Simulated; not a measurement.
# Sr2SO: normal modes and further scans, part 3 of 3

This session takes Sr2SO and sets out to relax the cell, get the zone-centre phonons and push the atoms along a low mode and relax.

DFT PBE, scalar-relativistic, plane waves, PAW. Earlier steps stand in the parts before.

## 10. Changed: ecutwfc 450 eV, accuracy medium

File input.yaml:

```yaml
crystal:
  lattice:
    - [-4.0024982852, 0.0, 0.0]
    - [0.0, 4.0025097258, 5.969705025]
    - [0.0, 4.0025097258, -5.969705025]
  atoms:
    - { symbol: Sr, position: [0.0, 0.4971309918, 0.5028690082] }
    - { symbol: Sr, position: [0.0, -0.0028690082, 0.0028690082] }
    - { symbol: Sr, position: [0.5, 0.523881724, -0.023881724] }
    - { symbol: Sr, position: [0.5, 0.023881724, 0.476118276] }
    - { symbol: S, position: [1.0, 0.7417585666, 0.2582414334] }
    - { symbol: S, position: [1.0, 0.2417585666, 0.7582414334] }
    - { symbol: O, position: [0.5, 0.224389718, 0.275610282] }
    - { symbol: O, position: [0.5, 0.724389718, 0.775610282] }
basis:
  ecutwfc: "450 eV"
kpoints:
  mp_grid: { grid: [8, 4, 4] }
hamiltonian:
  xc: pbe
scf:
  occupations: { method: gaussian, width: 0.05 }
output:
  forces: true
  eigenvalues: true
  stress: true
accuracy: medium
```

Started as:

```bash
$ dft run input.yaml --threads 2 --pin off --max-ram 5120MiB --backend cpu --events-out ev --progress --plain --runs-dir out
```

What it wrote:

```text
Warning: RAYON_NUM_THREADS=2 ignored (pool sized by the plan → 2); use --threads N
Engine: dft, aarch64-unknown-linux-gnu
Pseudopotentials: kind: paw
Pseudopotential: Sr, paw, valence charge 10, recommended cutoff 420 eV (normal), Sr.paw
Pseudopotential: S, paw, valence charge 6, recommended cutoff 420 eV (normal), S.paw
Pseudopotential: O, paw, valence charge 6, recommended cutoff 420 eV (normal), O.paw
Functional definition: PBE
  parameter kappa = 0.804
  parameter beta = 0.06672455060314922
  exchange = pbe_x(kappa = kappa, mu = beta*pi^2/3)
  correlation = pbe_c(beta = beta)
Crystal: 8 atoms, lattice volume = 191.270 Å³
Basis set: ecut = 450 eV, 4137 PW (Γ), exchange–correlation on 60×100×100 points (8 copies of the dense FFT grid, shifted against one another)
Bands: 40, of which v1, the nominal top of the filled ones, is band 32 counted from 1 (31 counted from 0)
Symmetry: 8 space group operations
Space group: P4mm (ITA 99), of the structure as read, at distance tolerance 5.8e-5 Å
k-points: 35 of 128 (time reversal used)
Non-local potential: Sr, projectors of the file, l = 0: 3, l = 1: 2, l = 2: 2
Non-local potential: S, projectors of the file, l = 0: 2, l = 1: 2, l = 2: 2
Non-local potential: O, projectors of the file, l = 0: 2, l = 1: 2, l = 2: 1
PAW form: soft (Blöchl's): semilocal exchange-correlation on the pseudo side does not see the compensation charge
PAW one-centre angular grid: Sr, 110 points (default); XC on 64 Gauss nodes
PAW one-centre angular grid: S, 110 points (default); XC on 64 Gauss nodes
PAW one-centre angular grid: O, 110 points (default); XC on 64 Gauss nodes
Initial density: superposition of atomic densities (neutral atoms: chi_scale 0, normalization atom), corrected by the library's trained network
Initial wavefunctions: pseudopotential atomic-orbital guess
Functional: x = pbe(κ = 0.804, μ = 0.2195149727645171), c = pbe(β = 0.06672455060314922)
SCF iter   1: F=—  HF=-17128.857858 eV  |F-HF|=—  |Δ(HF+E_count)|=         —  Δρ=1.03e-3  dr2=1.39e-3  ethr=1.77e-3  ⟨swp⟩=14.9  Hψ=9075  notcnv=0  defer=4
preconditioner: auto → Resta (q_TF=auto, 2.273 Å⁻¹)  ε∞=3.1  [insulator: Δε(μ)=2.751 eV  Ē_g=13.727 eV  σ=0.050 eV  W_gap=1.00  n_scr=36 (ndim 8)  ℏωp=20.1 eV  f_vac=0.003  D(μ)=0.00/eV (n_scr^D=0)  ε∞_Penn≈3.1]
SCF iter   2: F=—  HF=-17128.860974 eV  |F-HF|=—  |Δ(HF+E_count)|=   3.12e-3  Δρ=5.48e-4  dr2=6.37e-4  ethr=2.18e-6  ⟨swp⟩=2.9  Hψ=3429  notcnv=0  defer=27
SCF iter   3: F=—  HF=-17128.861232 eV  |F-HF|=—  |Δ(HF+E_count)|=   2.57e-4  Δρ=3.29e-4  dr2=2.22e-4  ethr=9.95e-7  ⟨swp⟩=2.6  Hψ=2371  notcnv=0  defer=8
automatic band count: iteration 3 solves 39 bands in place of 40: the levels show a gap, and the empty bands left out lie too high to hold charge; the band table lists the bands solved (type scf.n_extra_bands for more)
SCF iter   4: F=—  HF=-17128.861177 eV  |F-HF|=—  |Δ(HF+E_count)|=   5.42e-5  Δρ=7.62e-5  dr2=1.51e-5  ethr=3.47e-7  ⟨swp⟩=2.0  Hψ=1722  notcnv=0  defer=8
SCF iter   5: F=—  HF=-17128.861055 eV  |F-HF|=—  |Δ(HF+E_count)|=   1.22e-4  Δρ=3.04e-5  dr2=2.02e-6  ethr=2.35e-8  ⟨swp⟩=2.0  Hψ=1791  notcnv=0  defer=8
SCF iter   6: F=—  HF=-17128.861056 eV  |F-HF|=—  |Δ(HF+E_count)|=   3.49e-7  Δρ=7.45e-6  dr2=1.15e-7  ethr=3.15e-9  ⟨swp⟩=2.2  Hψ=1844  notcnv=0  defer=8
SCF iter   7: F=-17128.861056 eV  HF=-17128.861056 eV  |F-HF|=4.73e-10  |Δ(HF+E_count)|=   8.71e-8  Δρ=1.57e-6  dr2=6.43e-9  ethr=1.56e-10  ⟨swp⟩=10.8  Hψ=6753  notcnv=0
SCF 1 converged in 7 iterations: F = -17128.861056 eV  dr2 = 6.43e-9
SCF converged after 7 iterations
Free energy (F): -17128.861056 eV
Harris-Foulkes:  -17128.861056 eV  (|F-HF|=4.73e-10)
Internal energy: -17128.861056 eV  (E = F + TS)
E sigma→0 (E₀):  -17128.861056 eV
Fermi energy:    7.233067 eV
--- Per-component energies (eV) ---
  E_band       = -374.088772
  E_kinetic    = 1547.379640
  E_local      = -3551.041761  (includes V_loc(G=0)·N_el)
  E_nonlocal   = 960.590651
  E_hartree    = 964.867407
  E_xc         = -1040.905432
  E_vxc        = -1018.787936  (∫ρ·V_xc dr)
  E_paw        = -12293.858399  (= ΣΔE_a)
  E_vpaw       = -241.969375  (= ΣTr[D̂ρ^β])
  E_aug_tail   = 0.004010  (compensation charges beyond the density's cutoff)
  E_ewald      = -3715.897173
  E_smearing   = -0.000000  (= −TS)
  E_closure    = 0.000000  (closes the sum)
  Σ components = -17128.861056   (vs F -17128.861056, Δ=0.00e0)
--- Forces (eV/Å), atoms counted from 1 ---
  atom   1  Sr     0.00000000     0.00000000     0.00684137
  atom   2  Sr     0.00000000     0.00000000     0.00684137
  atom   3  Sr     0.00000000     0.00000000    -0.00184277
  atom   4  Sr     0.00000000     0.00000000    -0.00184277
  atom   5  S      0.00000000     0.00000000    -0.00088036
  atom   6  S      0.00000000     0.00000000    -0.00088036
  atom   7  O     -0.00000000     0.00000000    -0.00413332
  atom   8  O     -0.00000000     0.00000000    -0.00413332
  max |Σ_I F_I| component: 3.02e-5 eV/Å
--- Stress (GPa, compression-positive) ---
       -0.002030      -0.000000      -0.000000
       -0.000000      -0.002242      -0.000000
        0.000000      -0.000000      -0.000437
  P = ⅓ Tr σ = -0.0016 GPa (-0.016 kbar)
--- Band table (eV; the first three rows and the last of 35) ---
  k-point 0: bands = ["-27.5760", "-27.5631", "-26.8379", "-26.8227", "-10.2409", "-9.8885", "-9.8589", "-9.4770", "-9.4770", "-9.4386", "-9.4300", "-9.2535", "-9.1279", "-8.9254", "-8.9254", "-8.8824", "-8.0354", "-7.6748", "-5.0206", "-4.0503", "3.3704", "3.7222", "4.6723", "4.6771", "5.0328", "5.3106", "5.4138", "5.6989", "5.6990", "5.8313", "5.8415", "5.8415", "8.6090", "8.9644", "10.9052", "10.9456", "11.2466", "11.2467", "11.7147"]
  k-point 1: bands = ["-27.5741", "-27.5649", "-26.8358", "-26.8250", "-10.1777", "-9.8829", "-9.8458", "-9.6408", "-9.4707", "-9.4435", "-9.3092", "-9.2386", "-9.1506", "-9.0064", "-8.9200", "-8.8897", "-7.9693", "-7.7177", "-4.8708", "-4.1882", "3.6257", "3.8807", "4.5450", "4.8030", "5.0978", "5.2540", "5.3810", "5.4596", "5.5302", "5.5640", "5.7484", "5.7947", "9.0456", "9.5408", "10.6843", "10.8823", "11.1853", "11.3232", "11.3635"]
  k-point 2: bands = ["-27.5694", "-27.5694", "-26.8305", "-26.8305", "-10.0181", "-10.0181", "-9.7597", "-9.7597", "-9.4564", "-9.4564", "-9.2301", "-9.2301", "-9.1421", "-9.1421", "-8.9058", "-8.9058", "-7.8326", "-7.8326", "-4.5238", "-4.5238", "4.1619", "4.1619", "4.4156", "4.4156", "5.1444", "5.1444", "5.2705", "5.2705", "5.5573", "5.5573", "5.6099", "5.6099", "10.0468", "10.0468", "10.4927", "10.4927", "11.0006", "11.0006", "11.6350"]
  k-point 34: bands = ["-27.5631", "-27.5520", "-26.8227", "-26.8085", "-10.2409", "-9.8885", "-9.6717", "-9.6717", "-9.6705", "-9.5250", "-9.4386", "-9.2535", "-9.1525", "-9.1525", "-9.1279", "-8.8824", "-7.9852", "-7.6748", "-4.8100", "-4.0503", "3.3704", "3.7222", "4.6723", "4.8122", "4.8122", "5.0328", "5.2172", "5.3106", "5.4138", "5.4486", "5.4486", "5.8538", "9.1290", "9.1290", "10.9456", "11.5549", "11.7147", "11.8110", "12.2382"]
```

It took 13 s on 2 threads of Arm Neoverse V1, shared host; peak memory 0.52 GiB.

| run | ending | energy change | pressure (GPa) | gap (eV) | force (eV/Å) | cycles | time |
| --- | --- | --- | --- | --- | --- | --- | --- |
| step 9 | converged | 0 | 0.0 | 2.75 | 0.01 | - | 2.9 min |
| variant | converged | -1.1 meV/atom | 0.0 | 2.75 | 0.01 | 7 | 13 s |

Changing the cutoff and accuracy level moves the energy by -1.1 meV/atom.

## 11. Summary of results

The summary covers parts 1 to 3. 

| quantity | value |
| --- | --- |
| relaxed cell | a = 4.037 Å, b = 4.037 Å, c = 5.714 Å, α = 90.00°, β = 90.00°, γ = 90.00° |
| space group (0.01 Å) | P4/mmm (No. 123) |
| volume | 23.29 Å³/atom |
| formation energy (elements from runs with the same settings, not shown) | -2.22 eV/atom |
| modes | 24 from 124i to 293 cm⁻¹ |
| end of the relaxation, from the reference (kick along a soft mode) | -22.0 meV/atom |
| final space group (kick along a soft mode) | P4mm (tolerance 0.01 Å; reference P4/mmm) |
| volume change (kick along a soft mode) | +2.68 % |
| step 4, run with ecutrho_ratio 8 (against step 3) | 0.0 meV/atom |
| step 6, run with symmetry.detect false, occupations.width 0.005, chi_scale 0.1 (against step 5) | 0.0 meV/atom |
| step 10, run with ecutwfc 450 eV, accuracy medium (against step 9) | -1.1 meV/atom |

**Reading.** Relaxation left the volume within 0.5 % of the start. 5 modes are unstable at this geometry, the strongest at 124i cm⁻¹. Kick along a soft mode: it ends 22.0 meV/atom below the reference in P4mm: the more symmetric structure was not the lowest nearby.
